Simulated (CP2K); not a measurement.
# C5H11Br (SMILES CCCCCBr): a chain of runs

Aim: a structure relaxation (MNDO), then molecular dynamics (MNDO) of C5H11Br. 

The calculation is run with CP2K 2026.2.

3 further runs of the same task are left out: 3 set aside as unsound or not needed.

**The experiment to reproduce.**

From CRC Handbook of Chemistry and Physics, for the gas at 298.15 K: heat of formation -30.8 kcal/mol.

The runs below are set against these values where they give the same quantity.

### Step 1. The molecule

The species is C5H11Br (17 atoms), meant as a singlet with charge 0. SMILES: `CCCCCBr`. Geometry: relaxed at GFN2-xTB. This is one conformer, not always the lowest. The run starts from this shape.

Bond lengths: C1–C2 1.523 Å, C2–C3 1.526 Å, C3–C4 1.526 Å, C4–C5 1.517 Å, C5–Br6 1.957 Å, C1–H7 1.087 Å, C1–H8 1.087 Å, C1–H9 1.088 Å, C2–H10 1.093 Å, C2–H11 1.092 Å, C3–H12 1.092 Å, C3–H13 1.093 Å, C4–H14 1.094 Å, C4–H15 1.093 Å, C5–H16 1.089 Å, C5–H17 1.089 Å. Some angles: C1–C2–C3 111.6°, C2–C3–C4 112.0°, C3–C4–C5 112.7°, C4–C5–Br6 111.8°, C1–C2–H10 109.4°, C1–C2–H11 109.4°, C3–C2–H10 109.4°, C3–C2–H11 109.3°, C2–C1–H7 110.5°, C2–C1–H8 110.6°.

### Step 2. A structure relaxation at MNDO (run 1)

The input, qs.inp:

```
&GLOBAL
  PROJECT_NAME qs
  RUN_TYPE GEO_OPT
  PRINT_LEVEL LOW
&END

&FORCE_EVAL
  METHOD QUICKSTEP
  &DFT
    # Quickstep
    &QS
      METHOD MNDO
      EPS_DEFAULT 1.0E-10
      &SE
        &COULOMB
          CUTOFF [angstrom] 50
          RC_RANGE [angstrom] 0
        &END
        &EXCHANGE
          CUTOFF [angstrom] 50
          RC_RANGE [angstrom] 0
        &END
      &END
    &END
    # isolated system
    &POISSON
      PERIODIC NONE
      POISSON_SOLVER ANALYTIC
    &END
    &SCF
      SCF_GUESS ATOMIC
      EPS_SCF 1.0E-06
      MAX_SCF 150
      ADDED_MOS 4
      &DIAGONALIZATION
        ALGORITHM STANDARD
      &END
      &MIXING
        METHOD DIRECT_P_MIXING
        ALPHA 0.4
      &END
    &END
    &PRINT
      &MOMENTS
        PERIODIC F
        REFERENCE COM
        MAX_MOMENT 1
      &END
      &MULLIKEN OFF
      &END
      &HIRSHFELD OFF
      &END
    &END
  &END
  # structure
  &SUBSYS
    &CELL
      ABC 14.3 16.1 13.3
      PERIODIC NONE
    &END
    &COORD
      UNIT bohr
      C     -2.5895106    -3.4970138    -2.0719335
      C     -1.5268798    -2.1531162     0.2410157
      C      0.1290683     0.0888171    -0.5007018
      C      1.2269614     1.4305605     1.8046129
      C      2.9169057     3.6351906     1.0984789
      Br     1.0115137     6.3649566    -0.5127394
      H     -3.7350248    -2.2081450    -3.1899333
      H     -3.7626715    -5.0860845    -1.5073589
      H     -1.0673173    -4.2036202    -3.2586815
      H     -0.4150594    -3.4860534     1.3596202
      H     -3.0833149    -1.4898979     1.4233039
      H     -0.9988336     1.4244567    -1.5985760
      H      1.6719352    -0.5726437    -1.7053455
      H      2.3646899     0.0979445     2.9030162
      H     -0.3070238     2.0943457     3.0172879
      H      3.8008062     4.4794068     2.7549183
      H      4.3637178     3.0808961    -0.2569839
    &END
    &TOPOLOGY
      &CENTER_COORDINATES
      &END
    &END
  &END
&END

# ionic moves
&MOTION
  &GEO_OPT
    OPTIMIZER LBFGS
    MAX_ITER 100
    MAX_FORCE 4.5E-04
    RMS_FORCE 3.0E-04
  &END
  # extra output
  &PRINT
    &TRAJECTORY
      &EACH
        GEO_OPT 1
      &END
    &END
    &FORCES ON
      &EACH
        GEO_OPT 1
      &END
    &END
    &RESTART OFF
    &END
    &RESTART_HISTORY OFF
    &END
  &END
&END
```

Launch:

```sh
$ OMP_NUM_THREADS=1 cp2k.psmp qs.inp > qs.out
```

Log:

```text
CP2K| version string:                                       CP2K version 2026.2
[...]
 GLOBAL| Method name                                                        CP2K
[...]
 GLOBAL| Run type                                                        GEO_OPT
[...]
                             - Atoms:                                         17
[...]
                             - Spherical basis functions:                     35
[...]
 Number of electrons:                                                         38
[...]
     1 P_Mix/Diag. 0.40E+00    0.0     0.65275492       -31.3769571202 -3.14E+01
[...]
  *** SCF run converged in    15 steps ***
[...]
 ENERGY| Total FORCE_EVAL ( QS ) energy [hartree]            -42.053888755631746
[...]
 OPT| Step number                                                              1
[...]
 OPT| Total energy [hartree]                                      -42.0584536260
[...]
 OPT| Step number                                                             24
[...]
 OPT| Total energy [hartree]                                      -42.0619262267
[...]
 OPT| Step number                                                             25
[...]
 OPT| Total energy [hartree]                                      -42.0619274698
[...]
 ***                    GEOMETRY OPTIMIZATION COMPLETED                      ***
[...]
     7 DIIS/Diag.  0.74E-07    0.0     0.00000018       -42.0619274698 -4.53E-09
  *** SCF run converged in     7 steps ***
  Core-core repulsion energy [eV]:                           3238.10630019131122
  Core Hamiltonian energy [eV]:                             -1765.42491323255535
  Two-electron integral energy [eV]:                        -5234.48928217403682
  Electronic energy [eV]:                                   -4382.66955431957376
  Total energy [eV]:                                        -1144.56325412826277
  Atomic reference energy [eV]:                              1143.21823938797820
  Heat of formation [kcal/mol]:                               -31.01677921039203
[...]
 SE_DIPOLE| Moment [Debye]         -0.57194931       1.39994287      -0.60350772
 SE_DIPOLE| Derivative [a.u.]       0.00000000       0.00000000       0.00000000
 ENERGY| Total FORCE_EVAL ( QS ) energy [hartree]            -42.061927469833265
[...]
```

Run time: 1.5 s. Hardware: 1 thread of Arm Neoverse N1, shared host; peak memory 0.14 GiB.

Step by step:

```csv
step,energy from the first frame kept (eV),largest force (eV/Å)
1,0.0000,0.8185
3,-0.0363,0.2115
5,-0.0635,0.4828
7,-0.0780,0.1159
9,-0.0846,0.1059
11,-0.0878,0.0631
13,-0.0887,0.0464
15,-0.0896,0.0701
17,-0.0917,0.1163
19,-0.0936,0.0558
21,-0.0941,0.0311
23,-0.0944,0.0295
25,-0.0945,0.0114
26,-0.0945,0.0114
```

After the run. Bond lengths: C1–C2 1.531 Å, C2–C3 1.541 Å, C3–C4 1.541 Å, C4–C5 1.531 Å, C5–Br6 1.890 Å, C1–H7 1.109 Å, C1–H8 1.110 Å, C1–H9 1.109 Å, C2–H10 1.115 Å, C2–H11 1.114 Å, C3–H12 1.113 Å, C3–H13 1.114 Å, C4–H14 1.117 Å, C4–H15 1.114 Å, C5–H16 1.108 Å, C5–H17 1.106 Å. Some angles: C1–C2–C3 114.6°, C2–C3–C4 113.8°, C3–C4–C5 115.9°, C4–C5–Br6 114.3°, C1–C2–H10 108.4°, C1–C2–H11 108.4°, C3–C2–H10 109.5°, C3–C2–H11 109.4°, C2–C1–H7 111.8°, C2–C1–H8 110.2°.

### Step 3. Molecular dynamics at MNDO (NVE dynamics) (run 2)

The input, run.inp:

```
&GLOBAL
    PROJECT run
    RUN_TYPE MD
    PRINT_LEVEL LOW
    SEED 5761
&END
&FORCE_EVAL
    METHOD Quickstep
    &DFT
        &QS
            METHOD MNDO
            EPS_DEFAULT 1.0E-10
            &SE
                &COULOMB
                    CUTOFF [angstrom] 50
                    RC_RANGE [angstrom] 0
                &END
                &EXCHANGE
                    CUTOFF [angstrom] 50
                    RC_RANGE [angstrom] 0
                &END
            &END
        &END
        # cluster boundary conditions
        &POISSON
            PERIODIC NONE
            POISSON_SOLVER ANALYTIC
        &END
        # SCF settings
        &SCF
            SCF_GUESS ATOMIC
            EPS_SCF 1.0E-06
            MAX_SCF 150
            ADDED_MOS 4
            &DIAGONALIZATION
                ALGORITHM STANDARD
            &END
            &MIXING
                METHOD DIRECT_P_MIXING
                ALPHA 0.4
            &END
        &END
        # extra output
        &PRINT
            &MOMENTS
                PERIODIC F
                REFERENCE COM
                MAX_MOMENT 1
            &END
            &MULLIKEN OFF
            &END
            &HIRSHFELD OFF
            &END
        &END
    &END
    &SUBSYS
        # vacuum box
        &CELL
            ABC 14.4 16.2 13.3
            PERIODIC NONE
        &END
        &COORD
            UNIT bohr
            C     10.5463517    10.9608405    10.6124222
            C     11.6761982    12.3881280    12.8618596
            C     13.3451892    14.6641065    12.1409480
            C     14.4428139    16.0879698    14.4326812
            C     16.1577461    18.3354816    13.8209221
            Br    14.4568130    21.1387958    12.4053075
            H      9.3208077    12.1936562     9.4427517
            H      9.3691298     9.3620207    11.2870507
            H     12.0343448    10.1660217     9.3698555
            H     12.8003660    11.0310192    14.0156659
            H     10.0989704    13.0385018    14.0964196
            H     12.2164804    15.9951446    10.9663925
            H     14.9292049    13.9966364    10.9249206
            H     15.5917580    14.7476022    15.5883168
            H     12.8784155    16.7395039    15.6805600
            H     17.0511538    19.0583793    15.5707650
            H     17.6715395    17.8347967    12.4685396
        &END
        &TOPOLOGY
            &CENTER_COORDINATES
            &END
        &END
    &END
&END
&MOTION
    &MD
        ENSEMBLE NVE
        STEPS 80
        TIMESTEP 1
        TEMPERATURE 500
    &END
    # extra output
    &PRINT
        &TRAJECTORY
            &EACH
                MD 1
            &END
        &END
        &FORCES ON
            &EACH
                MD 1
            &END
        &END
        &RESTART OFF
        &END
        &RESTART_HISTORY OFF
        &END
    &END
&END
```

Launch:

```sh
$ OMP_NUM_THREADS=1 cp2k.psmp -i run.inp > run.out 2>&1
```

Log:

```text
CP2K| version string:                                       CP2K version 2026.2
[...]
 GLOBAL| Method name                                                        CP2K
[...]
 GLOBAL| Run type                                                             MD
[...]
                             - Atoms:                                         17
[...]
                             - Spherical basis functions:                     35
[...]
 Number of electrons:                                                         38
[...]
     1 P_Mix/Diag. 0.40E+00    0.0     0.67142003       -31.5134732346 -3.15E+01
[...]
  *** SCF run converged in    16 steps ***
[...]
 ENERGY| Total FORCE_EVAL ( QS ) energy [hartree]            -42.061927469810598
[...]
 MD| Step number                                                               1
[...]
     9 DIIS/Diag.  0.11E-06    0.0     0.00000060       -42.0462272475 -6.96E-12
  *** SCF run converged in     9 steps ***
  Core-core repulsion energy [eV]:                           3256.31257574307665
  Core Hamiltonian energy [eV]:                             -1764.12779797724988
  Two-electron integral energy [eV]:                        -5272.64161423738642
  Electronic energy [eV]:                                   -4400.44860509594400
  Total energy [eV]:                                        -1144.13602935286667
  Atomic reference energy [eV]:                              1143.21823938797820
  Heat of formation [kcal/mol]:                               -21.16474106182406
[...]
 SE_DIPOLE| Moment [Debye]         -0.54956684       1.17774450      -0.83640559
 SE_DIPOLE| Derivative [a.u.]       0.00000055       0.00004020      -0.00000954
 ENERGY| Total FORCE_EVAL ( QS ) energy [hartree]            -42.046227247542546
[...]
 MD| Temperature [K]                             286.863163           263.801516
[...]
```

Wall time 3.6 s (1 thread of Arm Neoverse N1, shared host); peak memory 0.14 GiB.

The path in brief:

```csv
step,potential energy change (eV),largest force (eV/Å),temperature (K)
0,0.0000,0.0114,500
4,0.4423,3.8858,283
8,0.6865,3.9100,166
12,0.4842,2.6491,264
16,0.3989,2.1007,297
20,0.4092,2.2711,291
24,0.4838,3.3039,262
28,0.6412,3.7945,188
32,0.5225,2.9806,243
36,0.2333,1.9418,382
40,0.3318,2.3095,332
44,0.5448,2.6309,232
48,0.6670,4.2682,173
52,0.6732,3.1441,165
56,0.3986,2.2642,298
60,0.4107,2.4534,294
64,0.6158,2.8482,197
68,0.4748,3.5642,270
72,0.4093,2.9932,299
76,0.4242,1.9572,287
80,0.4272,2.2834,287
```

### Step 4. Results

```
                                       quantity           value
           run 1, MNDO: total energy at the end    -42.06193 Eh
                     run 1, MNDO: dipole moment          1.63 D
                 run 1, MNDO: heat of formation  -31.0 kcal/mol
run 2, MNDO: potential energy of the last frame    -42.04623 Eh
```

In words: The optimisation (run 1, MNDO) took 25 steps. At MNDO: The measured heat of formation at 298 K is -30.8 kcal/mol (CRC Handbook of Chemistry and Physics); the method is off by -0.2 kcal/mol. The run spans only 80 fs, so it is not equilibrated: the temperature averages 254 K over its second half, against 500 K at the start, as kinetic energy flows into the vibrations of a start near a minimum.
